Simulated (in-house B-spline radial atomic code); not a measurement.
**Rn¹³⁺: ionisation energy by several methods**

How far do functionals differ on the ionisation energy of Rn¹³⁺? Each run solves Rn¹³⁺ and then the next ion ([Xe] 4f14 5d4).

The numbers are computed with in-house B-spline radial atomic code version 1 (non-relativistic, several functionals, spin-polarised, exact exchange averaged over the configuration; spherical all-electron atom at the radial basis limit), except any that are marked as measured or tabulated.

**1. The system**

```
element       : radon (Z = 86)
charge        : +13
electrons     : 73
configuration : [Xe] 4f14 5d5
nucleus       : point
```

The outer shells:

[Xe] 4f14 5d5
```
[Xe] core
4f [↑↓][↑↓][↑↓][↑↓][↑↓][↑↓][↑↓]
5d [↑ ][↑ ][↑ ][↑ ][↑ ]
```

Where spins are not typed, each open shell is filled with up spins first.

**2. B97-1**

Input settings:

```ini
Z = 86
electrons = 73.0
configuration = [Xe] 4f14 5d5
hamiltonian = nr
method = b97_1
spin_polarised = True
exact_exchange = averaged over the configuration
```

Started as:

```console
python run_scf.py task.json out
```

task.json lists these runs, among others, and the program works through them in turn.

Main fields of the result record, rounded:

```text
{
  "status": "converged",
  "scf [iteration, energy, orbital gradient]": [
    [1, -21781.6538455, 1.46],
    [2, -21803.5850766, 1.24],
    [3, -21819.4119825, 0.191],
    [4, -21819.9290845, 0.0527],
    [5, -21819.9467451, 0.0181],
    [6, -21819.9514219, 0.00512],
    [7, -21819.9516146, 0.000154],
    [8, -21819.9516148, 9.54e-06],
    [9, -21819.9516148, 9.42e-07],
    [10, -21819.9516148, 9.38e-09]
  ],
  "energy [hartree]": {"total": -21819.9516148, "kinetic": 21815.1656364, "nuclear": -51236.6009333, "coulomb": 7984.88901963, "exact_exchange": -79.738498481, "xc": -303.666839068},
  "orbitals [hartree, bohr; first row names the columns]": [
    ["name", "occ", "eps", "<r>", "<r^2>", "<1/r>", "r_max", "density_at_nucleus", "spin_orbit_zeta"],
    ["1s up", 1.0, -3220.2217, 0.017593, 0.00041349, 85.443, 0.011679, 199900.0, "-"],
    ["1s down", 1.0, -3220.2206, 0.017593, 0.00041348, 85.443, 0.011679, 199900.0, "-"],
    ["2s up", 1.0, -557.59099, 0.073824, 0.0063841, 20.199, 0.063308, 22310.0, "-"],
    ["2s down", 1.0, -557.54554, 0.073823, 0.0063841, 20.2, 0.063306, 22311.0, "-"],
    ["2p up", 3.0, -538.17399, 0.062322, 0.004699, 20.234, 0.049051, "-", 50.822],
    ["2p down", 3.0, -538.13508, 0.062321, 0.0046988, 20.235, 0.049049, "-", 50.825],
    ["3s up", 1.0, -142.98662, 0.18484, 0.038908, 7.9005, 0.17189, 5090.1, "-"],
    ["3s down", 1.0, -142.96299, 0.18482, 0.038898, 7.9016, 0.17189, 5091.4, "-"],
    ["3p up", 3.0, -133.64572, 0.17566, 0.035647, 7.8588, 0.16134, "-", 11.29],
    ["3p down", 3.0, -133.62286, 0.17565, 0.035638, 7.8595, 0.16133, "-", 11.292],
    ["3d up", 5.0, -116.28189, 0.15271, 0.027176, 7.7999, 0.12615, "-", 1.854],
    ["3d down", 5.0, -116.24655, 0.15272, 0.027179, 7.7993, 0.12617, "-", 1.8536],
    ["4s up", 1.0, -40.187504, 0.39934, 0.17938, 3.5275, 0.37837, 1321.4, "-"],
    ["4s down", 1.0, -40.153409, 0.39921, 0.17921, 3.5273, 0.37846, 1320.6, "-"],
    ["4p up", 3.0, -35.990408, 0.40041, 0.18163, 3.4464, 0.37598, "-", 2.8076],
    ["4p down", 3.0, -35.951994, 0.40024, 0.1814, 3.4464, 0.37608, "-", 2.8058],
    ["4d up", 5.0, -28.225302, 0.4003, 0.1842, 3.2843, 0.36504, "-", 0.41407],
    ["4d down", 5.0, -28.171657, 0.40019, 0.18401, 3.2837, 0.36526, "-", 0.41365],
    ["5s up", 1.0, -14.075722, 0.83045, 0.7668, 1.618, 0.79224, 325.19, "-"],
    ["5s down", 1.0, -13.808379, 0.82938, 0.76566, 1.6229, 0.78985, 328.07, "-"],
    ["5p up", 3.0, -12.479648, 0.86545, 0.83529, 1.5392, 0.82002, "-", 0.65155],
    ["5p down", 3.0, -12.187372, 0.8658, 0.83707, 1.5411, 0.81773, "-", 0.65462],
    ["4f up", 7.0, -17.566828, 0.39632, 0.18469, 3.0119, 0.31565, "-", 0.078668],
    ["4f down", 7.0, -17.519684, 0.39528, 0.18347, 3.0167, 0.31562, "-", 0.078914],
    ["5d up", 5.0, -9.6808398, 0.95159, 1.0163, 1.3748, 0.88751, "-", 0.083014]
  ],
  "sum_r [bohr^k]": {"-1": 595.7744, "1": 27.86329, "2": 18.10229},
  "density_at_nucleus [bohr^-3]": 457905.1,
  "spin_density_at_nucleus [bohr^-3]": -4.69945,
  "mass_velocity [hartree]": -4679.538,
  "darwin [hartree]": 3294.006,
  "radius_at_0.001 [bohr]": 2.132,
  "radius_enclosing_fraction [bohr]": {"0.5": 0.3043, "0.9": 0.8611, "0.99": 1.386},
  "slater [hartree]": {
    "F0(5p up,5p up)": 1.0364,
    "F2(5p up,5p up)": 0.56546,
    "F0(5p up,5p down)": 1.0362,
    "F2(5p up,5p down)": 0.56461,
    "F0(5p up,5d up)": 0.9855,
    "F2(5p up,5d up)": 0.52915,
    "G1(5p up,5d up)": 0.669,
    "G3(5p up,5d up)": 0.42605,
    "F0(5p down,5p down)": 1.036,
    "F2(5p down,5p down)": 0.56377,
    "F0(5p down,5d up)": 0.98528,
    "F2(5p down,5d up)": 0.52825,
    "F0(5d up,5d up)": 0.94291,
    "F2(5d up,5d up)": 0.50794,
    "F4(5d up,5d up)": 0.34921
  },
  "ionisation_energy [hartree]": 10.0100397
}
```

It took 1.1 s on 1 thread, shared host.

The run also solves the next ion with the same method; the record keeps the difference, ionisation_energy. radius_at_0.001 is where the density falls to 0.001 electrons per bohr³.

Radial density 4πr²n(r) and radial functions P(r) = rR(r):

| r (bohr) | 4πr²n | 5p down | 5d up |
| --- | --- | --- | --- |
| 0.00145 | 9.428 | 0.0031 | 0.0000 |
| 0.00218 | 18.80 | 0.0069 | 0.0001 |
| 0.00328 | 35.24 | 0.0148 | 0.0003 |
| 0.00493 | 60.04 | 0.0311 | 0.0009 |
| 0.00741 | 89.16 | 0.0630 | 0.0028 |
| 0.0111 | 109.2 | 0.1199 | 0.0084 |
| 0.0167 | 108.0 | 0.2099 | 0.0243 |
| 0.0251 | 103.8 | 0.3165 | 0.0652 |
| 0.0378 | 133.9 | 0.3644 | 0.1559 |
| 0.0568 | 157.2 | 0.2076 | 0.3093 |
| 0.0853 | 133.1 | -0.2105 | 0.4549 |
| 0.128 | 149.1 | -0.5163 | 0.3614 |
| 0.193 | 114.1 | -0.0602 | -0.1676 |
| 0.289 | 100.2 | 0.7059 | -0.6638 |
| 0.435 | 81.82 | 0.2489 | -0.2410 |
| 0.653 | 30.19 | -1.0422 | 0.8440 |
| 0.982 | 18.32 | -1.1539 | 1.1765 |
| 1.48 | 2.405 | -0.3749 | 0.5266 |
| 2.22 | 0.03303 | -0.0316 | 0.0728 |
| 3.33 | 1.903e-05 | -0.0004 | 0.0019 |

Clear maxima of the radial density (full grid of the record): 0.014, 0.057, 0.13, 0.35 bohr.

**3. HSE06**

Changes to the settings of step 2:

```diff
@@ -4,3 +4,3 @@
 hamiltonian = nr
-method = b97_1
+method = hse06
 spin_polarised = True
```

Main fields:

```text
{
  "status": "converged",
  "scf [iteration, energy, orbital gradient]": [
    [1, -21781.1415872, 1.46],
    [2, -21803.504696, 1.22],
    [3, -21818.8607648, 0.193],
    [4, -21819.3875419, 0.0521],
    [5, -21819.4051749, 0.0191],
    [6, -21819.4102676, 0.00463],
    [7, -21819.4104244, 0.000173],
    [8, -21819.4104246, 1.18e-05],
    [9, -21819.4104246, 6.77e-07]
  ],
  "energy [hartree]": {"total": -21819.4104247, "kinetic": 21815.1022476, "nuclear": -51235.9515344, "coulomb": 7984.30211103, "exact_exchange": -93.7977042347, "xc": -289.065544691},
  "orbitals [hartree, bohr; first row names the columns]": [
    ["name", "occ", "eps", "<r>"],
    ["1s up", 1.0, -3221.2872, 0.017592],
    ["1s down", 1.0, -3221.2867, 0.017592],
    ["2s up", 1.0, -557.9618, 0.073819],
    ["2s down", 1.0, -557.91361, 0.073818],
    ["2p up", 3.0, -538.48412, 0.062323],
    ["2p down", 3.0, -538.44314, 0.062321],
    ["3s up", 1.0, -143.16083, 0.18479],
    ["3s down", 1.0, -143.13933, 0.18477],
    ["3p up", 3.0, -133.79503, 0.17563],
    ["3p down", 3.0, -133.77403, 0.17561],
    ["3d up", 5.0, -116.39379, 0.15271],
    ["3d down", 5.0, -116.35776, 0.15272],
    ["4s up", 1.0, -40.311465, 0.39902],
    ["4s down", 1.0, -40.276686, 0.39894],
    ["4p up", 3.0, -36.095478, 0.40014],
    ["4p down", 3.0, -36.055946, 0.40002],
    ["4d up", 5.0, -28.29727, 0.40013],
    ["4d down", 5.0, -28.240631, 0.40011],
    ["5s up", 1.0, -14.110038, 0.83109],
    ["5s down", 1.0, -13.819899, 0.82907],
    ["5p up", 3.0, -12.50607, 0.86623],
    ["5p down", 3.0, -12.184292, 0.86534],
    ["4f up", 7.0, -17.596856, 0.39632],
    ["4f down", 7.0, -17.54939, 0.39529],
    ["5d up", 5.0, -9.6917521, 0.95288]
  ],
  "sum_r [bohr^k]": {"-1": 595.7669, "1": 27.8674, "2": 18.11088},
  "ionisation_energy [hartree]": 10.0169501
}
```

Wall time 1.9 s (1 thread, shared host).

**4. LC-ωPBE**

Changes to the settings of step 3:

```diff
@@ -4,3 +4,3 @@
 hamiltonian = nr
-method = hse06
+method = lc_wpbe
 spin_polarised = True
```

Main fields:

```text
{
  "status": "converged",
  "scf [iteration, energy, orbital gradient]": [
    [1, -21780.9303809, 1.44],
    [2, -21802.9533593, 1.24],
    [3, -21818.4855261, 0.191],
    [4, -21818.9788485, 0.0522],
    [5, -21818.9961672, 0.0182],
    [6, -21819.0004869, 0.00519],
    [7, -21819.0006861, 0.000178],
    [8, -21819.0006863, 1.49e-05],
    [9, -21819.0006863, 8.69e-07],
    [10, -21819.0006863, 2.87e-08]
  ],
  "energy [hartree]": {"total": -21819.0006863, "kinetic": 21814.4764683, "nuclear": -51234.7573725, "coulomb": 7983.70309789, "exact_exchange": -16.3073008912, "xc": -366.115578986},
  "orbitals [hartree, bohr; first row names the columns]": [
    ["name", "occ", "eps", "<r>"],
    ["1s up", 1.0, -3215.6562, 0.017592],
    ["1s down", 1.0, -3215.6562, 0.017592],
    ["2s up", 1.0, -555.67371, 0.073827],
    ["2s down", 1.0, -555.63442, 0.073827],
    ["2p up", 3.0, -536.44587, 0.062314],
    ["2p down", 3.0, -536.41623, 0.062313],
    ["3s up", 1.0, -142.14014, 0.18487],
    ["3s down", 1.0, -142.12409, 0.18485],
    ["3p up", 3.0, -132.89927, 0.17565],
    ["3p down", 3.0, -132.88331, 0.17564],
    ["3d up", 5.0, -115.67681, 0.15268],
    ["3d down", 5.0, -115.65045, 0.15268],
    ["4s up", 1.0, -39.879873, 0.39948],
    ["4s down", 1.0, -39.85536, 0.39941],
    ["4p up", 3.0, -35.733486, 0.40053],
    ["4p down", 3.0, -35.70608, 0.40041],
    ["4d up", 5.0, -28.051624, 0.4005],
    ["4d down", 5.0, -28.016886, 0.40029],
    ["5s up", 1.0, -14.083282, 0.83076],
    ["5s down", 1.0, -13.862952, 0.82875],
    ["5p up", 3.0, -12.525275, 0.86614],
    ["5p down", 3.0, -12.281008, 0.86433],
    ["4f up", 7.0, -17.526005, 0.39654],
    ["4f down", 7.0, -17.485664, 0.39559],
    ["5d up", 5.0, -9.7870189, 0.95232]
  ],
  "sum_r [bohr^k]": {"-1": 595.753, "1": 27.8702, "2": 18.11399},
  "ionisation_energy [hartree]": 10.0052489
}
```

Wall time 2.2 s (1 thread, shared host).

**5. The ladder**

| method | rung | total energy (hartree) | ΔSCF (eV) | −ε highest (eV) | ΔSCF less tabulated (eV) |
| --- | --- | --- | --- | --- | --- |
| B97-1 | global hybrid | -21819.9516 | 272.39 | 263.43 (5d up) | +8.39 |
| HSE06 | range-separated hybrid | -21819.4104 | 272.58 | 263.73 (5d up) | +8.58 |
| LC-ωPBE | range-separated hybrid | -21819.0007 | 272.26 | 266.32 (5d up) | +8.26 |

What this shows: Against the tabulated ionisation energy, 264 ± 3 eV (tabulated theoretical; NIST Atomic Spectra Database), the best here is LC-ωPBE (+8.26 eV) and the worst HSE06 (+8.58 eV, or 3.2 %). All methods miss on the same side by much the same amount, which points to something that they share. These runs lack relativity altogether, which can outweigh the gaps between the methods, so the nearest may be so by luck. These runs leave out relativity, which matters at this nuclear charge. Open shells are averaged (over orientations, and over spins where the run is restricted), while tables refer to the lowest levels.

Cost against accuracy (CPU time on one thread of a shared host; * marks runs that also wrote radial tables):

| method | CPU time | miss (eV) |
| --- | --- | --- |
| B97-1* | 1.1 s | +8.39 |
| HSE06* | 1.9 s | +8.58 |
| LC-ωPBE* | 2.2 s | +8.26 |
